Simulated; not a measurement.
# SbTe2O: from a guess to a relaxed structure

Aim: relax a trial structure of SbTe2O and see where it ends.

Computed with an electronic-structure code (DFT PBE, scalar-relativistic, plane waves, PAW, unless a step's input says otherwise).

## 1. The system as given

Symmetry: Fd-3m, No. 227, cubic system. Conventional cell: a = 9.006 Å, b = 9.006 Å, c = 9.006 Å, α = 90.00°, β = 90.00°, γ = 90.00°. Around Sb (site symmetry -43m) lie 12 Te at 3.73 Å and 4 Sb at 3.90 Å and 4 O at 3.90 Å. Around Te (site symmetry -3m) lie 2 O at 1.95 Å. Around O (site symmetry -43m) lie 4 Te at 1.95 Å.

As a file:

```
CELL_PARAMETERS angstrom
0.00000 4.50317 4.50317
4.50317 0.00000 4.50317
4.50317 4.50317 0.00000
ATOMIC_POSITIONS crystal
Sb 0.25000 0.25000 0.25000
Sb 0.00000 0.00000 0.00000
Te 0.62500 0.62500 0.12500
Te 0.62500 0.12500 0.62500
Te 0.62500 0.62500 0.62500
Te 0.12500 0.62500 0.62500
O 0.50000 0.50000 0.50000
O 0.75000 0.75000 0.75000
```

A structure generator made this guess: species swapped into a database cell of RbAlO2 (Fd-3m, No. 227), with Sb on the Rb sites, O on the Al sites and Te on the O sites. The dimensions are guesses.

## 2. The guess as it stands, on a coarse mesh

File input.yaml:

```yaml
crystal:
  lattice:
    - [0.0, 4.50317229, 4.50317229]
    - [4.50317229, 0.0, 4.50317229]
    - [4.50317229, 4.50317229, 0.0]
  atoms:
    - { symbol: Sb, position: [0.25, 0.25, 0.25] }
    - { symbol: Sb, position: [0.0, 0.0, 0.0] }
    - { symbol: Te, position: [0.625, 0.625, 0.125] }
    - { symbol: Te, position: [0.625, 0.125, 0.625] }
    - { symbol: Te, position: [0.625, 0.625, 0.625] }
    - { symbol: Te, position: [0.125, 0.625, 0.625] }
    - { symbol: O, position: [0.5, 0.5, 0.5] }
    - { symbol: O, position: [0.75, 0.75, 0.75] }
basis:
  ecutwfc: 420
kpoints:
  mp_grid: { grid: [4, 4, 4] }
hamiltonian:
  xc: pbe
scf:
  occupations: { method: gaussian, width: 0.1 }
  lower_state_search: "off"
output:
  forces: true
  stress: true
  eigenvalues: true
```

Command:

```
$ dft run input.yaml --threads 1 --pin off --max-ram 2560MiB --backend cpu --events-out ev --progress --plain --runs-dir out
```

Output (excerpt; [...] marks lines left out):

```text
Warning: RAYON_NUM_THREADS=1 ignored (pool sized by the plan → 1); use --threads N
[...]
Pseudopotentials: kind: paw
Pseudopotential: Sb, paw, valence charge 15, recommended cutoff 420 eV (normal), Sb.paw
Pseudopotential: Te, paw, valence charge 16, recommended cutoff 420 eV (normal), Te.paw
Pseudopotential: O, paw, valence charge 6, recommended cutoff 420 eV (normal), O.paw
Functional definition: PBE
[...]
Crystal: 8 atoms, lattice volume = 182.636 Å³
Basis set: ecut = 420 eV, 3527 PW (Γ), exchange–correlation on 90×90×90 points (8 copies of the dense FFT grid, shifted against one another)
Bands: 64, of which v1, the nominal top of the filled ones, is band 53 counted from 1 (52 counted from 0)
Symmetry: 48 space group operations
[...]
Entropy (-TS):   -0.046287 eV (-5.786 meV/atom)
Fermi energy:    11.427497 eV
[...]
--- Forces (eV/Å), atoms counted from 1 ---
  atom   1  Sb    -0.00000000     0.00000000     0.00000000
  atom   2  Sb    -0.00000000    -0.00000000    -0.00000000
  atom   3  Te     0.00000000     0.00000000     0.00000000
  atom   4  Te     0.00000000     0.00000000     0.00000000
  atom   5  Te     0.00000000    -0.00000000    -0.00000000
  atom   6  Te     0.00000000    -0.00000000    -0.00000000
  atom   7  O      0.00000000    -0.00000000     0.00000000
  atom   8  O      0.00000000     0.00000000     0.00000000
[...]
--- Stress (GPa, compression-positive) ---
       26.500479      -0.000000      -0.000000
        0.000000      26.500479      -0.000000
        0.000000      -0.000000      26.500479
  P = ⅓ Tr σ = 26.5005 GPa (265.005 kbar)
--- Band table (eV; the first three rows and the last of 8) ---
[...]
```

Wall time 2.5 s (1 thread of AMD EPYC 9R45 (Zen 5), shared host); peak memory 0.53 GiB.

From the probe: pressure 26.5 GPa, largest force 0.00 eV/Å, gap on this mesh none (metal). A guess like this is first relaxed loosely on the coarse mesh.

(Part 1 of 3 ends here.)
